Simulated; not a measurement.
# Ga4AsP3: properties of a relaxed candidate, part 3 of 3

This session takes a relaxed cell of Ga4AsP3 and sets out to compute bands, density of states and charges, tighten the relaxation, compute its phonons and get its elastic tensor.

DFT PBE, scalar-relativistic, plane waves, PAW. Earlier steps stand in the parts before.

## Step 9: Strained cells: the elastic tensor

Contents of input.yaml:

```yaml
crystal:
  lattice:
    - [3.9346742964, 0.0, 0.0]
    - [0.0, 3.9346742964, 0.0]
    - [0.0, 0.0, 11.129601924]
  atoms:
    - { symbol: Ga, position: [0.5, 0.0, 0.6320364258] }
    - { symbol: Ga, position: [0.0, 0.5, 0.8774326055] }
    - { symbol: Ga, position: [0.5, 0.0, 0.1225673945] }
    - { symbol: Ga, position: [0.0, 0.5, 0.3679635742] }
    - { symbol: P, position: [0.0, 0.0, 0.0] }
    - { symbol: P, position: [0.5, 0.5, 0.2453419962] }
    - { symbol: P, position: [0.5, 0.5, 0.7546580038] }
    - { symbol: As, position: [0.0, 0.0, 0.5] }
basis:
  ecutwfc: 420
kpoints:
  mp_grid: { grid: [8, 8, 4] }
hamiltonian:
  xc: pbe
scf:
  occupations: { method: fixed }
output:
  forces: true
  stress: true
  eigenvalues: true
  polarization: {}
elastic:
  mode: relaxed_ion
  stencil: two_point
```

The run is started by

```
dft run input.yaml --threads 1 --pin off --max-ram 2560MiB --backend cpu --events-out ev --progress --plain --runs-dir out
```

What it wrote:

```text
Warning: RAYON_NUM_THREADS=1 ignored (pool sized by the plan → 1); use --threads N
Engine: dft, x86_64-unknown-linux-gnu
Pseudopotentials: kind: paw
Pseudopotential: Ga, paw, valence charge 13, recommended cutoff 420 eV (normal), Ga.paw
Pseudopotential: P, paw, valence charge 5, recommended cutoff 420 eV (normal), P.paw
Pseudopotential: As, paw, valence charge 15, recommended cutoff 420 eV (normal), As.paw
Functional definition: PBE
  parameter kappa = 0.804
  parameter beta = 0.06672455060314922
  exchange = pbe_x(kappa = kappa, mu = beta*pi^2/3)
  correlation = pbe_c(beta = beta)
Crystal: 8 atoms, lattice volume = 172.305 Å³
Basis set: ecut = 420 eV, 3413 PW (Γ), exchange–correlation on 54×54×150 points (8 copies of the dense FFT grid, shifted against one another)
Bands: 50, of which v1, the nominal top of the filled ones, is band 41 counted from 1 (40 counted from 0)
Symmetry: 8 space group operations
Space group: P-4m2 (ITA 115), of the structure as read, at distance tolerance 5.6e-5 Å
k-points: 45 of 256 (time reversal used)
Non-local potential: Ga, projectors of the file, l = 0: 2, l = 1: 2, l = 2: 3, l = 3: 1
Non-local potential: P, projectors of the file, l = 0: 2, l = 1: 2, l = 2: 2
Non-local potential: As, projectors of the file, l = 0: 2, l = 1: 2, l = 2: 3, l = 3: 1
PAW form: soft (Blöchl's): semilocal exchange-correlation on the pseudo side does not see the compensation charge
PAW one-centre angular grid: Ga, 590 points (default); XC on 64 Gauss nodes
PAW one-centre angular grid: P, 110 points (default); XC on 64 Gauss nodes
PAW one-centre angular grid: As, 590 points (default); XC on 64 Gauss nodes
Initial density: superposition of atomic densities (neutral atoms: chi_scale 0, normalization atom), corrected by the library's trained network
Initial wavefunctions: pseudopotential atomic-orbital guess
Functional: x = pbe(κ = 0.804, μ = 0.2195149727645171), c = pbe(β = 0.06672455060314922)
SCF iter   1: F=—  HF=-22258.491406 eV  |F-HF|=—  |Δ(HF+E_count)|=         —  Δρ=1.52e-3  dr2=6.73e-3  ethr=1.77e-3  ⟨swp⟩=5.5  Hψ=7633  notcnv=0  defer=258
preconditioner: auto → Resta (q_TF=auto, 2.411 Å⁻¹)  ε∞=3.9  [insulator: Δε(μ)=1.161 eV  Ē_g=13.993 eV  n_scr=48 (ndim 8)  ℏωp=24.0 eV  f_vac=0.032  ε∞_Penn≈3.9]
SCF iter   2: F=—  HF=-22258.484624 eV  |F-HF|=—  |Δ(HF+E_count)|=   6.78e-3  Δρ=9.99e-4  dr2=2.07e-3  ethr=8.20e-6  ⟨swp⟩=2.9  Hψ=4549  notcnv=0  defer=315
SCF iter   3: F=—  HF=-22258.484489 eV  |F-HF|=—  |Δ(HF+E_count)|=   1.35e-4  Δρ=4.40e-4  dr2=5.78e-4  ethr=2.53e-6  ⟨swp⟩=2.0  Hψ=3804  notcnv=0  defer=315
SCF iter   4: F=—  HF=-22258.484644 eV  |F-HF|=—  |Δ(HF+E_count)|=   1.55e-4  Δρ=1.71e-4  dr2=6.42e-5  ethr=7.04e-7  ⟨swp⟩=2.0  Hψ=2878  notcnv=0  defer=315
SCF iter   5: F=—  HF=-22258.484721 eV  |F-HF|=—  |Δ(HF+E_count)|=   7.67e-5  Δρ=4.31e-5  dr2=4.99e-6  ethr=7.83e-8  ⟨swp⟩=2.0  Hψ=3714  notcnv=0  defer=291
SCF iter   6: F=—  HF=-22258.484729 eV  |F-HF|=—  |Δ(HF+E_count)|=   7.87e-6  Δρ=1.20e-5  dr2=8.04e-7  ethr=6.08e-9  ⟨swp⟩=2.3  Hψ=3982  notcnv=0  defer=286
SCF iter   7: F=—  HF=-22258.484729 eV  |F-HF|=—  |Δ(HF+E_count)|=   1.50e-7  Δρ=4.26e-6  dr2=2.66e-8  ethr=9.81e-10  ⟨swp⟩=2.3  Hψ=3965  notcnv=0  defer=287
SCF iter   8: F=—  HF=-22258.484729 eV  |F-HF|=—  |Δ(HF+E_count)|=   5.31e-8  Δρ=1.63e-6  dr2=4.31e-9  ethr=3.25e-11  ⟨swp⟩=3.0  Hψ=4224  notcnv=0  defer=288
SCF iter   9: F=—  HF=-22258.484729 eV  |F-HF|=—  |Δ(HF+E_count)|=   1.92e-9  Δρ=7.73e-7  dr2=6.64e-10  ethr=5.25e-12  ⟨swp⟩=2.0  Hψ=3941  notcnv=0  defer=288
SCF iter  10: F=—  HF=-22258.484729 eV  |F-HF|=—  |Δ(HF+E_count)|=  2.98e-10  Δρ=2.03e-7  dr2=8.53e-11  ethr=8.10e-13 (applied; sched 1.00e-12)  ⟨swp⟩=2.0  Hψ=3698  notcnv=0  defer=288
SCF iter  11: F=—  HF=-22258.484729 eV  |F-HF|=—  |Δ(HF+E_count)|=  6.91e-11  Δρ=8.96e-8  dr2=2.03e-11  ethr=1.04e-13 (applied; sched 1.00e-12)  ⟨swp⟩=2.0  Hψ=3939  notcnv=0  defer=288
SCF iter  12: F=—  HF=-22258.484729 eV  |F-HF|=—  |Δ(HF+E_count)|=  2.91e-11  Δρ=4.03e-8  dr2=5.90e-12  ethr=2.47e-14 (applied; sched 1.00e-12)  ⟨swp⟩=2.1  Hψ=3943  notcnv=0  defer=288
SCF iter  13: F=—  HF=-22258.484729 eV  |F-HF|=—  |Δ(HF+E_count)|=  7.28e-12  Δρ=1.63e-8  dr2=9.32e-13  ethr=7.20e-15 (applied; sched 1.00e-12)  ⟨swp⟩=2.0  Hψ=3941  notcnv=0  defer=288
SCF iter  14: F=-22258.484729 eV  HF=-22258.484729 eV  |F-HF|=7.28e-12  |Δ(HF+E_count)|=  1.09e-11  Δρ=4.72e-9  dr2=5.69e-14  ethr=1.00e-12  ⟨swp⟩=12.5  Hψ=12753  notcnv=0
SCF 1 converged in 14 iterations: F = -22258.484729 eV  dr2 = 5.69e-14
relax step   1: F+E_penalty+E_count = -22258.48472916 eV  Δ(F+E_penalty+E_count) = +0.000e0 eV  max|allowed force component| = 5.262e-4 eV/Å  Δτ_max = 0.0000 Å  (14 SCF iters, accepted)
Initial density: handed on by an earlier stage of this run
Initial wavefunctions: pseudopotential atomic-orbital guess (no wavefunctions were taken with the density)
iter 1 solved again at ethr=4.94e-7 eV; its pass at ethr=3.10e-3 eV (dr2=4.05e-4 eV) is discarded
SCF iter   1: F=—  HF=-22258.484777 eV  |F-HF|=—  |Δ(HF+E_count)|=         —  Δρ=3.83e-4  dr2=2.53e-4  ethr=4.94e-7  ⟨swp⟩=3.1  Hψ=12613  notcnv=0  defer=313
preconditioner: auto → Resta (q_TF=auto, 2.411 Å⁻¹)  ε∞=3.9  [insulator: Δε(μ)=1.163 eV  Ē_g=13.986 eV  n_scr=48 (ndim 8)  ℏωp=24.0 eV  f_vac=0.024  ε∞_Penn≈3.9]
SCF iter   2: F=—  HF=-22258.484718 eV  |F-HF|=—  |Δ(HF+E_count)|=   5.88e-5  Δρ=1.65e-4  dr2=2.07e-5  ethr=3.08e-7  ⟨swp⟩=2.4  Hψ=3032  notcnv=0  defer=301
SCF iter   3: F=—  HF=-22258.484729 eV  |F-HF|=—  |Δ(HF+E_count)|=   1.09e-5  Δρ=3.14e-5  dr2=7.45e-7  ethr=2.52e-8  ⟨swp⟩=2.1  Hψ=3682  notcnv=0  defer=282
SCF iter   4: F=—  HF=-22258.484729 eV  |F-HF|=—  |Δ(HF+E_count)|=   2.76e-7  Δρ=5.87e-6  dr2=6.11e-8  ethr=9.09e-10  ⟨swp⟩=2.1  Hψ=3949  notcnv=0  defer=288
SCF iter   5: F=—  HF=-22258.484729 eV  |F-HF|=—  |Δ(HF+E_count)|=   1.35e-7  Δρ=3.87e-6  dr2=1.57e-8  ethr=7.46e-11  ⟨swp⟩=2.3  Hψ=3969  notcnv=0  defer=288
SCF iter   6: F=—  HF=-22258.484729 eV  |F-HF|=—  |Δ(HF+E_count)|=   1.72e-9  Δρ=7.96e-7  dr2=1.38e-9  ethr=1.92e-11  ⟨swp⟩=2.0  Hψ=3716  notcnv=0  defer=288
SCF iter   7: F=—  HF=-22258.484729 eV  |F-HF|=—  |Δ(HF+E_count)|=  3.38e-10  Δρ=3.91e-7  dr2=4.18e-10  ethr=1.68e-12  ⟨swp⟩=2.0  Hψ=3937  notcnv=0  defer=288
SCF iter   8: F=—  HF=-22258.484729 eV  |F-HF|=—  |Δ(HF+E_count)|=  2.18e-10  Δρ=1.40e-7  dr2=7.93e-11  ethr=5.10e-13 (applied; sched 1.00e-12)  ⟨swp⟩=2.0  Hψ=2855  notcnv=0  defer=288
SCF iter   9: F=—  HF=-22258.484729 eV  |F-HF|=—  |Δ(HF+E_count)|=  5.09e-11  Δρ=3.59e-8  dr2=3.85e-12  ethr=9.67e-14 (applied; sched 1.00e-12)  ⟨swp⟩=2.0  Hψ=2818  notcnv=0  defer=288
SCF iter  10: F=—  HF=-22258.484729 eV  |F-HF|=—  |Δ(HF+E_count)|=  1.09e-11  Δρ=1.25e-8  dr2=3.30e-13  ethr=4.69e-15 (applied; sched 1.00e-12)  ⟨swp⟩=3.1  Hψ=4170  notcnv=0  defer=288
SCF iter  11: F=—  HF=-22258.484729 eV  |F-HF|=—  |Δ(HF+E_count)|=    0.00e0  Δρ=8.35e-9  dr2=1.04e-13  ethr=1.00e-12  ⟨swp⟩=5.0  Hψ=8103  notcnv=0
SCF iter  12: F=-22258.484729 eV  HF=-22258.484729 eV  |F-HF|=7.28e-12  |Δ(HF+E_count)|=  3.64e-12  Δρ=1.95e-9  dr2=9.54e-15  ethr=1.00e-12  ⟨swp⟩=4.1  Hψ=7748  notcnv=0
SCF 2 converged in 12 iterations: F = -22258.484729 eV  dr2 = 9.54e-15
relax step   2: F+E_penalty+E_count = -22258.48472919 eV  Δ(F+E_penalty+E_count) = -2.920e-8 eV  max|allowed force component| = 6.578e-5 eV/Å  Δτ_max = 0.0001 Å  (12 SCF iters, accepted)
Initial wavefunctions: those handed on with the density
iter 1 solved again at ethr=1.17e-12 eV; its pass at ethr=3.10e-3 eV (dr2=9.59e-10 eV) is discarded
SCF iter   1: F=—  HF=-22258.484713 eV  |F-HF|=—  |Δ(HF+E_count)|=         —  Δρ=8.88e-7  dr2=1.07e-9  ethr=1.17e-12  ⟨swp⟩=3.0  Hψ=8385  notcnv=0  defer=247
preconditioner: auto → Resta (q_TF=auto, 2.411 Å⁻¹)  ε∞=3.9  [insulator: Δε(μ)=1.165 eV  Ē_g=13.982 eV  n_scr=48 (ndim 8)  ℏωp=24.0 eV  f_vac=0.024  ε∞_Penn≈3.9]
SCF iter   2: F=—  HF=-22258.484729 eV  |F-HF|=—  |Δ(HF+E_count)|=   1.63e-5  Δρ=4.72e-7  dr2=4.00e-10  ethr=1.17e-12  ⟨swp⟩=3.0  Hψ=4484  notcnv=0  defer=247
SCF iter   3: F=—  HF=-22258.484729 eV  |F-HF|=—  |Δ(HF+E_count)|=  5.46e-11  Δρ=3.04e-7  dr2=1.11e-10  ethr=4.87e-13 (applied; sched 1.00e-12)  ⟨swp⟩=2.0  Hψ=2357  notcnv=0  defer=247
SCF iter   4: F=—  HF=-22258.484729 eV  |F-HF|=—  |Δ(HF+E_count)|=  7.28e-12  Δρ=9.75e-8  dr2=2.41e-11  ethr=1.36e-13 (applied; sched 1.00e-12)  ⟨swp⟩=2.0  Hψ=2800  notcnv=0  defer=247
SCF iter   5: F=—  HF=-22258.484729 eV  |F-HF|=—  |Δ(HF+E_count)|=  3.64e-12  Δρ=5.57e-8  dr2=6.93e-12  ethr=2.94e-14 (applied; sched 1.00e-12)  ⟨swp⟩=2.0  Hψ=3620  notcnv=0  defer=247
SCF iter   6: F=—  HF=-22258.484729 eV  |F-HF|=—  |Δ(HF+E_count)|=  3.64e-12  Δρ=2.65e-8  dr2=1.37e-12  ethr=8.45e-15 (applied; sched 1.00e-12)  ⟨swp⟩=2.9  Hψ=3598  notcnv=0  defer=247
SCF iter   7: F=—  HF=-22258.484729 eV  |F-HF|=—  |Δ(HF+E_count)|=    0.00e0  Δρ=1.05e-8  dr2=1.89e-13  ethr=1.67e-15 (applied; sched 1.00e-12)  ⟨swp⟩=2.0  Hψ=2484  notcnv=0  defer=247
SCF iter   8: F=-22258.484729 eV  HF=-22258.484729 eV  |F-HF|=1.09e-11  |Δ(HF+E_count)|=  3.64e-12  Δρ=8.17e-10  dr2=1.64e-15  ethr=1.00e-12  ⟨swp⟩=4.9  Hψ=7068  notcnv=0
SCF 3 converged in 8 iterations: F = -22258.484729 eV  dr2 = 1.64e-15
relax step   3: F+E_penalty+E_count = -22258.48472919 eV  Δ(F+E_penalty+E_count) = -9.495e-10 eV  max|allowed force component| = 1.037e-5 eV/Å  Δτ_max = 0.0000 Å  (8 SCF iters, accepted)
[... from here on, the SCF cycles and remarks between the steps are left out ...]
relax step   1: F+E_penalty+E_count = -22258.48438234 eV  Δ(F+E_penalty+E_count) = +0.000e0 eV  max|allowed force component| = 1.473e-2 eV/Å  Δτ_max = 0.0000 Å  (14 SCF iters, accepted)
relax step   2: F+E_penalty+E_count = -22258.48441613 eV  Δ(F+E_penalty+E_count) = -3.379e-5 eV  max|allowed force component| = 5.244e-3 eV/Å  Δτ_max = 0.0007 Å  (9 SCF iters, accepted)
relax step   3: F+E_penalty+E_count = -22258.48442061 eV  Δ(F+E_penalty+E_count) = -4.479e-6 eV  max|allowed force component| = 1.072e-3 eV/Å  Δτ_max = 0.0004 Å  (9 SCF iters, accepted)
relax step   4: F+E_penalty+E_count = -22258.48442069 eV  Δ(F+E_penalty+E_count) = -7.749e-8 eV  max|allowed force component| = 3.099e-4 eV/Å  Δτ_max = 0.0001 Å  (8 SCF iters, accepted)
relax step   5: F+E_penalty+E_count = -22258.48442070 eV  Δ(F+E_penalty+E_count) = -8.833e-9 eV  max|allowed force component| = 6.283e-6 eV/Å  Δτ_max = 0.0000 Å  (7 SCF iters, accepted)
relax step   1: F+E_penalty+E_count = -22258.48437508 eV  Δ(F+E_penalty+E_count) = +0.000e0 eV  max|allowed force component| = 1.442e-2 eV/Å  Δτ_max = 0.0000 Å  (14 SCF iters, accepted)
relax step   2: F+E_penalty+E_count = -22258.48440773 eV  Δ(F+E_penalty+E_count) = -3.264e-5 eV  max|allowed force component| = 5.085e-3 eV/Å  Δτ_max = 0.0007 Å  (9 SCF iters, accepted)
relax step   3: F+E_penalty+E_count = -22258.48441196 eV  Δ(F+E_penalty+E_count) = -4.231e-6 eV  max|allowed force component| = 1.051e-3 eV/Å  Δτ_max = 0.0003 Å  (9 SCF iters, accepted)
relax step   4: F+E_penalty+E_count = -22258.48441203 eV  Δ(F+E_penalty+E_count) = -7.570e-8 eV  max|allowed force component| = 2.989e-4 eV/Å  Δτ_max = 0.0001 Å  (8 SCF iters, accepted)
SCF iter   1: F=—  HF=-22258.484396 eV  |F-HF|=—  |Δ(HF+E_count)|=         —  Δρ=2.03e-6  dr2=3.19e-9  ethr=2.91e-11  ⟨swp⟩=5.1  Hψ=15854  notcnv=0  defer=506
SCF iter   2: F=—  HF=-22258.484412 eV  |F-HF|=—  |Δ(HF+E_count)|=   1.61e-5  Δρ=1.07e-6  dr2=1.12e-9  ethr=3.89e-12  ⟨swp⟩=3.0  Hψ=7907  notcnv=0  defer=505
SCF iter   3: F=—  HF=-22258.484412 eV  |F-HF|=—  |Δ(HF+E_count)|=  1.02e-10  Δρ=4.40e-7  dr2=1.86e-10  ethr=1.36e-12  ⟨swp⟩=2.0  Hψ=4176  notcnv=0  defer=505
SCF iter   4: F=—  HF=-22258.484412 eV  |F-HF|=—  |Δ(HF+E_count)|=  2.91e-11  Δρ=9.65e-8  dr2=1.90e-11  ethr=2.27e-13 (applied; sched 1.00e-12)  ⟨swp⟩=2.5  Hψ=6065  notcnv=0  defer=505
SCF iter   5: F=—  HF=-22258.484412 eV  |F-HF|=—  |Δ(HF+E_count)|=  7.28e-12  Δρ=5.39e-8  dr2=4.27e-12  ethr=2.32e-14 (applied; sched 1.00e-12)  ⟨swp⟩=2.0  Hψ=6120  notcnv=0  defer=505
SCF iter   6: F=—  HF=-22258.484412 eV  |F-HF|=—  |Δ(HF+E_count)|=  7.28e-12  Δρ=2.01e-8  dr2=6.70e-13  ethr=5.20e-15 (applied; sched 1.00e-12)  ⟨swp⟩=2.0  Hψ=6128  notcnv=0  defer=505
SCF iter   7: F=-22258.484412 eV  HF=-22258.484412 eV  |F-HF|=0.00e0  |Δ(HF+E_count)|=  7.28e-12  Δρ=6.73e-9  dr2=8.32e-14  ethr=1.00e-12  ⟨swp⟩=3.2  Hψ=16092  notcnv=0
SCF 15 converged in 7 iterations: F = -22258.484412 eV  dr2 = 8.32e-14
relax step   5: F+E_penalty+E_count = -22258.48441204 eV  Δ(F+E_penalty+E_count) = -8.338e-9 eV  max|allowed force component| = 5.123e-6 eV/Å  Δτ_max = 0.0000 Å  (7 SCF iters, accepted)
iter 1 solved again at ethr=1.00e-12 eV; its pass at ethr=3.10e-3 eV (dr2=5.20e-10 eV) is discarded
SCF iter   1: F=—  HF=-22258.484396 eV  |F-HF|=—  |Δ(HF+E_count)|=         —  Δρ=5.61e-7  dr2=5.78e-10  ethr=1.00e-12  ⟨swp⟩=2.5  Hψ=13761  notcnv=0  defer=373
SCF iter   2: F=—  HF=-22258.484412 eV  |F-HF|=—  |Δ(HF+E_count)|=   1.61e-5  Δρ=3.35e-7  dr2=3.25e-10  ethr=7.04e-13 (applied; sched 1.00e-12)  ⟨swp⟩=3.0  Hψ=7701  notcnv=0  defer=373
SCF iter   3: F=—  HF=-22258.484412 eV  |F-HF|=—  |Δ(HF+E_count)|=  4.73e-11  Δρ=2.03e-7  dr2=9.76e-11  ethr=3.96e-13 (applied; sched 1.00e-12)  ⟨swp⟩=2.0  Hψ=3793  notcnv=0  defer=373
SCF iter   4: F=—  HF=-22258.484412 eV  |F-HF|=—  |Δ(HF+E_count)|=  1.82e-11  Δρ=1.22e-7  dr2=2.95e-11  ethr=1.19e-13 (applied; sched 1.00e-12)  ⟨swp⟩=2.0  Hψ=3882  notcnv=0  defer=373
SCF iter   5: F=—  HF=-22258.484412 eV  |F-HF|=—  |Δ(HF+E_count)|=  3.64e-12  Δρ=8.41e-8  dr2=1.31e-11  ethr=3.60e-14 (applied; sched 1.00e-12)  ⟨swp⟩=1.6  Hψ=3597  notcnv=0  defer=373
SCF iter   6: F=—  HF=-22258.484412 eV  |F-HF|=—  |Δ(HF+E_count)|=  3.64e-12  Δρ=5.97e-8  dr2=6.46e-12  ethr=1.59e-14 (applied; sched 1.00e-12)  ⟨swp⟩=1.8  Hψ=3687  notcnv=0  defer=373
SCF iter   7: F=—  HF=-22258.484412 eV  |F-HF|=—  |Δ(HF+E_count)|=    0.00e0  Δρ=4.10e-8  dr2=3.12e-12  ethr=7.88e-15 (applied; sched 1.00e-12)  ⟨swp⟩=1.8  Hψ=3713  notcnv=0  defer=373
Step cancelled. What follows is not a result of the run: it is the report of the last solve that finished, which converged after 7 SCF iterations.
Free energy (F): -22258.484412 eV
Harris-Foulkes:  -22258.484412 eV  (|F-HF|=0.00e0)
Internal energy: -22258.484412 eV  (E = F + TS)
E sigma→0 (E₀):  -22258.484412 eV
Fermi energy:    6.971184 eV
--- Per-component energies (eV) ---
  E_band       = -521.235817
  E_kinetic    = 773.956958
  E_local      = -11219.937298  (includes V_loc(G=0)·N_el)
  E_nonlocal   = 1130.668849
  E_hartree    = 5361.942643
  E_xc         = -538.560826
  E_vxc        = -491.605975  (∫ρ·V_xc dr)
  E_paw        = -11500.216404  (= ΣΔE_a)
  E_vpaw       = -1438.203221  (= ΣTr[D̂ρ^β])
  E_aug_tail   = -0.000424  (compensation charges beyond the density's cutoff)
  E_ewald      = -6266.337911
  E_smearing   = -0.000000  (= −TS)
  E_closure    = 0.000000  (closes the sum)
  Σ components = -22258.484412   (vs F -22258.484412, Δ=0.00e0)
--- Forces (eV/Å), atoms counted from 1 ---
  atom   1  Ga     0.00000000     0.00000000     0.00000316
  atom   2  Ga     0.00000000     0.00000000    -0.00000068
  atom   3  Ga     0.00000000     0.00000000     0.00000005
  atom   4  Ga     0.00000000     0.00000000    -0.00000147
  atom   5  P      0.00000000     0.00000000    -0.00000298
  atom   6  P      0.00000000     0.00000000     0.00000373
  atom   7  P      0.00000000     0.00000000     0.00000332
  atom   8  As     0.00000000     0.00000000    -0.00000512
  max |Σ_I F_I| component: 2.63e-9 eV/Å
End of that report.
Error: SIGTERM received: cancelled by the caller after 7 completed SCF iterations
```

Run time: 9.4 min. Hardware: 1 thread of Intel Xeon 6975P-C (Granite Rapids), shared host.

It was stopped at the time limit.

## Step 10: What came out

This closing draws on all 3 parts.

```
     quantity                                            value
          gap                      1.16 eV, direct on the path
Bader charges  Ga +0.76 to +0.84, P -0.84 to -0.83, As -0.69 e
```

In words: It has a gap of 1.16 eV, with the valence top at Γ and the conduction bottom at Γ on the path. Of the projected weight, the top eV of the valence band is P 3p (46 %) and As 4p (31 %), and the lowest eV of the conduction band Ga 4p (33 %) and Ga 4s (27 %). The charge transfer is moderate (0.8 e by Bader), and the ELF peak of 0.91 on the P–Ga line shows directed, polar covalent bonding.
